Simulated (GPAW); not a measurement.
## TmIr in GPAW: convergence with bands over the usual count

Crystal: TmIr.

```
CELL_PARAMETERS angstrom
3.35300 0.00000 0.00000
0.00000 3.35300 0.00000
0.00000 0.00000 3.35300
ATOMIC_POSITIONS crystal
Ir 0.00000 0.00000 0.00000
Tm 0.50000 0.50000 0.50000
```

```yaml
Program: GPAW 26.7.0
Task: convergence study
Functional: r2SCAN
Potentials_or_basis: GPAW PAW data sets (gpaw-data 1.2.1)
Cutoff: 800 eV
Basis: pw
k_mesh: 6 × 6 × 6
Occupations: fermi-dirac, width 0.05 eV
Spin: collinear spin, ferromagnetic start
Starting_moments: "[0.6, 2.0] μB"
```

These are the settings of the first run; the series varies bands over the usual count, with any setting tied to it.

Hardware: 1 thread of Arm Neoverse V1, on a shared host.

```tsv
bands over the usual count	energy less the tightest run, at zero smearing (meV/atom)	SCF cycles	CPU time (s)	peak memory (GiB)
0.72	0.00	28	360	1.1
0.8	0.00	27	390	1.1
0.9	0.00	27	440	1.1
1	0.00	26	460	1.1
1.3	0.00	27	590	1.1
1.7	timed out after 300 s	-	-	-
```

Against the tightest run, the energy stays within 1 meV/atom from 0.72 on. The tightest run that finished is the yardstick and may itself not be fully converged.

Caveat, for the tightest run too: one-centre terms of the f shell are cut off; the magnetic or orbital state may not be the lowest; without U or exact exchange the f levels are misplaced, which can shift volumes. Spin-orbit coupling is left out, which matters for the levels of Ir, Tm.
